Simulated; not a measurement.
# C₃H₉AlS: trial inputs and their diagnosis

3 inputs were typed for C₃H₉AlS. Each is run as it stands; the log then has to tell whether the result can be used.

Computed with an electronic-structure code, Gaussian basis. Level: the settings change from run to run.

## (1) The molecule

The geometry comes from an earlier relaxation with PBE0-D4 in a triple-zeta def2 set; it is a stationary point, not always the lowest conformer.

14 atoms, charge 0, spin multiplicity 1.

Atoms are counted from 1 here; the program's logs count them from 0.

Bond lengths: C1–C2 1.526 Å, C1–H6 1.094 Å, C1–H7 1.094 Å, C1–H8 1.094 Å, C2–Al3 1.960 Å, C2–H9 1.098 Å, C2–H10 1.098 Å, Al3–C4 1.949 Å, Al3–S5 2.195 Å, C4–H11 1.092 Å, C4–H12 1.095 Å, C4–H13 1.095 Å, S5–H14 1.344 Å. Angles: C2–C1–H6 112.2°, C2–C1–H7 111.7°, C2–C1–H8 111.7°, H6–C1–H7 107.0°, H6–C1–H8 107.0°, H7–C1–H8 107.0°, C1–C2–Al3 117.4°, C1–C2–H9 110.2°, C1–C2–H10 110.2°, Al3–C2–H9 107.0°, Al3–C2–H10 107.0°, H9–C2–H10 104.3°, C2–Al3–C4 123.8°, C2–Al3–S5 119.3°, C4–Al3–S5 116.9°, Al3–C4–H11 112.5°, Al3–C4–H12 110.9°, Al3–C4–H13 111.0° and more.

## (2) Try 1

Contents of in.yaml:

```yaml
crystal:
  periodic: [false, false, false]
  atoms:
    - {symbol: C, position_ang: [-0.704108, 2.139364, 0.181786]}
    - {symbol: C, position_ang: [-0.024711, 0.796315, 0.914574]}
    - {symbol: Al, position_ang: [0.068013, -0.756529, -0.353468]}
    - {symbol: C, position_ang: [0.915759, -2.317934, 0.447447]}
    - {symbol: S, position_ang: [-0.745555, -1.118877, -2.067733]}
    - {symbol: H, position_ang: [-0.778598, 2.873570, 0.571509]}
    - {symbol: H, position_ang: [-0.167833, 2.088850, -1.084416]}
    - {symbol: H, position_ang: [-1.570154, 1.875455, -0.459799]}
    - {symbol: H, position_ang: [-0.585557, 0.739745, 1.709343]}
    - {symbol: H, position_ang: [1.099774, 1.121223, 0.824673]}
    - {symbol: H, position_ang: [0.858043, -3.342736, -0.284627]}
    - {symbol: H, position_ang: [0.490486, -2.762772, 1.279835]}
    - {symbol: H, position_ang: [2.095071, -2.125171, 0.806074]}
    - {symbol: H, position_ang: [-1.302179, 0.384535, -2.513569]}
basis:
  gaussian: {orbitals: def2-TZVPD}
hamiltonian: {xc: {name: PBE0}}
relax: {f_tol: 0.0001, max_steps: 1}
```

Started as:

```
> dft run in.yaml --threads 4 --pin off --events-out ev --progress --plain --max-ram 10444MiB
```

Output:

```text
Functional definition: PBE0
  name "PBE0"
  cite "Adamo & Barone, J. Chem. Phys. 110, 6158 (1999) doi:10.1063/1.478522"
  cite "Perdew, Burke & Ernzerhof, Phys. Rev. Lett. 77, 3865 (1996) doi:10.1103/PhysRevLett.77.3865"
  parent pbe
  parameter a = 0.25
  parameter kappa = 0.804
  parameter beta = 0.06672455060314922
  exchange = (1 - a)*pbe_x(kappa = kappa, mu = beta*pi^2/3) + a*exact_x
  correlation = pbe_c(beta = beta)
1590 factors; their error is unknown
mean field evaluation 1: about -20661.3934 eV, gradient 7.7e1 eV
mean field evaluation 2: about -20635.9353 eV, gradient 1.1e2 eV
mean field evaluation 4: about -20675.8629 eV, gradient 7.9e0 eV
mean field evaluation 8: about -20676.0133 eV, gradient 1.7e-1 eV
mean field evaluation 16: about -20676.0341 eV, gradient 7.0e-4 eV
mean field -20676.03408726 eV, -759.8302379877 hartree, gradient 1.7e-5 eV, S^2 0.000000; 0 other end points of the search recorded, 0 dependent functions left out
the calculation of the forces begins
reference -20676.03413801 eV, -759.8302398527 hartree; 28, 28 occupied and 253, 253 virtual orbitals, 1590 factors
relax step   1: F+E_penalty+E_count = -20676.03408726 eV  Δ(F+E_penalty+E_count) = +0.000e0 eV  max|allowed force component| = 2.019e1 eV/Å  Δτ_max = 0.0000 Å  (32 SCF iters, accepted)
Error: geometry relaxation did not converge after 1 steps: max|allowed force component| = 2.02e1 eV/Å (threshold 1.0e-4). Raise `relax.max_steps` over both its present limit and 1, loosen `relax.f_tol`, or start from a geometry closer to equilibrium. Where this run's directory can be resumed (`checkpoint.write`), a resume goes on for up to `relax.max_steps` more
```

It took 3.5 s on 4 threads of Intel Xeon 6975P-C, shared host; peak memory 0.98 GiB.

**Diagnosis.** It stopped unconverged. The relaxation is allowed too few steps for its threshold. The start was also shaken off the relaxed geometry, so there is far to go. Its coordinates are also moved off the relaxed structure (shortest distance 0.83 Å, against 1.09 Å), and have to be restored too. To mend it, raise relax.max_steps.

## (3) Try 2

Contents of in.yaml:

```yaml
crystal:
  periodic: [false, false, false]
  atoms:
    - {symbol: C, position_ang: [-1.375281, 4.179928, -0.019788]}
    - {symbol: C, position_ang: [0.036345, 1.824047, 1.395457]}
    - {symbol: Al, position_ang: [0.269710, -1.613462, -0.570196]}
    - {symbol: C, position_ang: [1.964887, -4.863742, 0.884712]}
    - {symbol: S, position_ang: [-1.460935, -1.906865, -4.652453]}
    - {symbol: H, position_ang: [-1.407198, 6.008037, 1.229646]}
    - {symbol: H, position_ang: [-0.371422, 4.711160, -1.919866]}
    - {symbol: H, position_ang: [-3.478130, 3.695020, -0.512812]}
    - {symbol: H, position_ang: [-0.952723, 1.393362, 3.339523]}
    - {symbol: H, position_ang: [2.112042, 2.395705, 1.950459]}
    - {symbol: H, position_ang: [1.928423, -6.548538, -0.546844]}
    - {symbol: H, position_ang: [0.942908, -5.527404, 2.736170]}
    - {symbol: H, position_ang: [4.078644, -4.482624, 1.430935]}
    - {symbol: H, position_ang: [-2.313379, 0.676276, -4.686855]}
basis:
  gaussian: {orbitals: def2-TZVP}
hamiltonian: {xc: {name: wB97X-V}}
output: {forces: true}
```

Same command.

Output:

```text
Functional definition: wB97X-V
  name "wB97X-V"
  cite "Mardirossian & Head-Gordon, Phys. Chem. Chem. Phys. 16, 9904 (2014) doi:10.1039/C3CP54374A"
  cite "Becke, J. Chem. Phys. 107, 8554 (1997) doi:10.1063/1.475007"
  cite "Vydrov & Van Voorhis, J. Chem. Phys. 133, 244103 (2010) doi:10.1063/1.3521275"
  parameter omega = 0.3/bohr
  parameter cx = 0.167
  parameter cx1 = 0.603
  parameter cx2 = 1.194
  parameter css0 = 0.556
  parameter css1 = -0.257
  parameter cos0 = 1.219
  parameter cos1 = -1.850
  parameter b = 6.0
  parameter c = 0.01
  exchange = spin_sum(e_x_unif_sr(omega)*poly(b97_u_x, 1 - cx, cx1, cx2)) + cx*exact_x_sr(omega) + exact_x_lr(omega)
  correlation = spin_sum(e_c_pw_same_spin*poly(b97_u_same, css0, css1))
      + integral(e_c_pw_opposite_spin*poly(b97_u_opposite, cos0, cos1)) + vv10(b, c)
1466 factors; their error is unknown
414 factors; integrals over basis functions are off by at most 4.1e-5 eV
mean field evaluation 1: about -20622.8743 eV, gradient 4.3e1 eV
mean field evaluation 2: about -20499.0419 eV, gradient 1.5e2 eV
mean field evaluation 4: about -20627.8858 eV, gradient 3.5e1 eV
mean field evaluation 8: about -20632.9782 eV, gradient 1.4e1 eV
mean field evaluation 16: about -20633.8679 eV, gradient 2.6e-3 eV
mean field evaluation 32: about -20633.8281 eV, gradient 1.2e0 eV
mean field -20633.86788989 eV, -758.2806588155 hartree, gradient 3.0e-8 eV, S^2 0.000000; 4 other end points of the search recorded, 0 dependent functions left out
the calculation of the forces begins
reference -20633.86788549 eV, -758.2806586538 hartree; 28, 28 occupied and 193, 193 virtual orbitals, 1466 factors
Total energy: -20633.86788549 eV, -758.2806586538 hartree
Atom 0 at    -1.375281     4.179928    -0.019788 Å, force    -1.255962     2.087445    -1.266143 eV/Å
Atom 1 at     0.036345     1.824047     1.395457 Å, force     1.295264     0.329726     3.095959 eV/Å
Atom 2 at     0.269710    -1.613462    -0.570196 Å, force    -0.049035    -0.241929    -0.281878 eV/Å
Atom 3 at     1.964887    -4.863742     0.884712 Å, force     1.074753    -1.966473     1.014358 eV/Å
Atom 4 at    -1.460935    -1.906865    -4.652453 Å, force    -0.611932     2.553392     0.481929 eV/Å
Atom 5 at    -1.407198     6.008037     1.229646 Å, force     0.048544    -2.415297    -1.636474 eV/Å
Atom 6 at    -0.371422     4.711160    -1.919866 Å, force    -1.276658    -0.710758     2.456172 eV/Å
Atom 7 at    -3.478130     3.695020    -0.512812 Å, force     2.719383     0.596351     0.646488 eV/Å
Atom 8 at    -0.952723     1.393362     3.339523 Å, force     1.570743     0.692408    -2.740222 eV/Å
Atom 9 at     2.112042     2.395705     1.950459 Å, force    -3.060618    -0.822318    -0.640978 eV/Å
Atom 10 at     1.928423    -6.548538    -0.546844 Å, force     0.076762     2.154664     1.901706 eV/Å
Atom 11 at     0.942908    -5.527404     2.736170 Å, force     1.369963     0.811124    -2.405137 eV/Å
Atom 12 at     4.078644    -4.482624     1.430935 Å, force    -2.744311    -0.560400    -0.693772 eV/Å
Atom 13 at    -2.313379     0.676276    -4.686855 Å, force     0.843105    -2.507935     0.067992 eV/Å
Dipole moment:     0.188568     0.341788     0.657916 e Å
```

Wall time 20 s (4 threads of Intel Xeon 6975P-C, shared host); peak memory 0.8 GiB.

**Diagnosis.** It ended without an error, which proves nothing about the input. The geometry is stretched to more than twice its size. The shortest distance is 2.21 Å (C4–H11), against 1.09 Å in the relaxed molecule. Its coordinates are also moved off the relaxed structure (shortest distance 2.21 Å, against 1.09 Å), and have to be restored too. Its energy is no property of the relaxed molecule. Fix: use the relaxed coordinates.

## (4) Try 3

Contents of in.yaml:

```yaml
crystal:
  periodic: [false, false, false]
  atoms:
    - {symbol: C, position_ang: [-0.406147, 1.412068, -0.054686]}
    - {symbol: C, position_ang: [0.011326, 0.625236, 0.518034]}
    - {symbol: Al, position_ang: [0.120410, -0.576833, -0.274276]}
    - {symbol: C, position_ang: [0.540409, -1.640711, 0.218379]}
    - {symbol: S, position_ang: [-0.416877, -0.626058, -1.363262]}
    - {symbol: H, position_ang: [-0.423488, 1.835006, 0.428060]}
    - {symbol: H, position_ang: [-0.144289, 1.324063, -0.711683]}
    - {symbol: H, position_ang: [-1.239264, 1.374595, -0.116639]}
    - {symbol: H, position_ang: [-0.276314, 0.422562, 1.003026]}
    - {symbol: H, position_ang: [0.796159, 0.728009, 0.747701]}
    - {symbol: H, position_ang: [0.557083, -2.279446, -0.157664]}
    - {symbol: H, position_ang: [0.280024, -1.874907, 0.796812]}
    - {symbol: H, position_ang: [1.344179, -1.539150, 0.413361]}
    - {symbol: H, position_ang: [-0.750345, 0.216570, -1.648077]}
basis:
  gaussian: {orbitals: STO-3G}
hamiltonian: {xc: {name: r2SCAN0}}
scf: {lower_state_search: light}
output: {forces: true}
```

Launched as before.

Output:

```text
Functional definition: r2SCAN0
  name "r2SCAN0"
  cite "Bursch, Neugebauer, Ehlert & Grimme, J. Chem. Phys. 156, 134105 (2022) doi:10.1063/5.0086040"
  cite "Furness, Kaplan, Ning, Perdew & Sun, J. Phys. Chem. Lett. 11, 8208 (2020) doi:10.1021/acs.jpclett.0c02405"
  cite "Furness, Kaplan, Ning, Perdew & Sun, J. Phys. Chem. Lett. 11, 9248 (2020) doi:10.1021/acs.jpclett.0c03077"
  parent r2scan
  parameter a = 0.25
  parameter k0 = 0.174
  parameter k1 = 0.065
  parameter a1 = 4.9479
  exchange = (1 - a)*r2scan_x(k0 = k0, k1 = k1, a1 = a1) + a*exact_x
  correlation = r2scan_c
524 factors; integrals over basis functions are off by at most 7.8e-5 eV
mean field evaluation 1: about -20329.4494 eV, gradient 2.1e1 eV
mean field evaluation 2: about -20330.4206 eV, gradient 7.8e0 eV
mean field evaluation 4: about -20330.5626 eV, gradient 1.3e-1 eV
mean field evaluation 8: about -20330.5737 eV, gradient 7.2e-4 eV
mean field -20330.57366248 eV, -747.1348015382 hartree, gradient 1.7e-5 eV, S^2 0.000000; 0 other end points of the search recorded, 0 dependent functions left out
the calculation of the forces begins
reference -20330.57366653 eV, -747.1348016871 hartree; 28, 28 occupied and 14, 14 virtual orbitals, 524 factors
Total energy: -20330.57366653 eV, -747.1348016871 hartree
Atom 0 at    -0.406147     1.412068    -0.054686 Å, force   -19.333237    -2.339934   -34.039838 eV/Å
Atom 1 at     0.011326     0.625236     0.518034 Å, force    47.203218     1.468341   -36.414168 eV/Å
Atom 2 at     0.120410    -0.576833    -0.274276 Å, force    37.595050    29.179827    77.782063 eV/Å
Atom 3 at     0.540409    -1.640711     0.218379 Å, force    26.257586    -3.422650    -7.927901 eV/Å
Atom 4 at    -0.416877    -0.626058    -1.363262 Å, force   -45.696998   -33.501449  -107.790246 eV/Å
Atom 5 at    -0.423488     1.835006     0.428060 Å, force    -0.144759    56.826064    50.890408 eV/Å
Atom 6 at    -0.144289     1.324063    -0.711683 Å, force    17.187778     0.887076   -44.360279 eV/Å
Atom 7 at    -1.239264     1.374595    -0.116639 Å, force   -21.784198    -2.098303    -3.107640 eV/Å
Atom 8 at    -0.276314     0.422562     1.003026 Å, force   -45.201622   -31.340671    77.403459 eV/Å
Atom 9 at     0.796159     0.728009     0.747701 Å, force    21.018647     3.681069     7.069204 eV/Å
Atom 10 at     0.557083    -2.279446    -0.157664 Å, force     0.916944   -33.576854   -21.260930 eV/Å
Atom 11 at     0.280024    -1.874907     0.796812 Å, force   -23.656499   -19.176624    51.774592 eV/Å
Atom 12 at     1.344179    -1.539150     0.413361 Å, force    20.121349     2.632420     5.015138 eV/Å
Atom 13 at    -0.750345     0.216570    -1.648077 Å, force   -14.483258    30.781687   -15.033862 eV/Å
Dipole moment:     0.137118    -0.065667    -0.035182 e Å
```

Wall time 0.75 s (4 threads of Intel Xeon 6975P-C, shared host); peak memory 0.68 GiB.

Diagnosis: The run converged, but a converged run isn't a right one. The geometry is squeezed well below its size. The shortest distance is 0.60 Å (C2–H9), against 1.09 Å in the relaxed molecule. Its coordinates are also moved off the relaxed structure (shortest distance 0.60 Å, against 1.09 Å), and have to be restored too. Its energy is no property of the relaxed molecule. Cure: use the relaxed coordinates.

## (5) How the tries ended

```tsv
try	level	ended	cause	time
1	PBE0/def2-TZVPD	not converged	the relaxation is allowed too few steps for its threshold	3.5 s
2	wB97X-V/def2-TZVP	converged	the geometry is stretched to more than twice its size	20 s
3	r2SCAN0/STO-3G	converged	the geometry is squeezed well below its size	0.75 s
```

1 not converged, 2 converged. The dangerous case is the input that converges on a wrong geometry, charge, spin, basis or grid: often only a look at the input shows it.
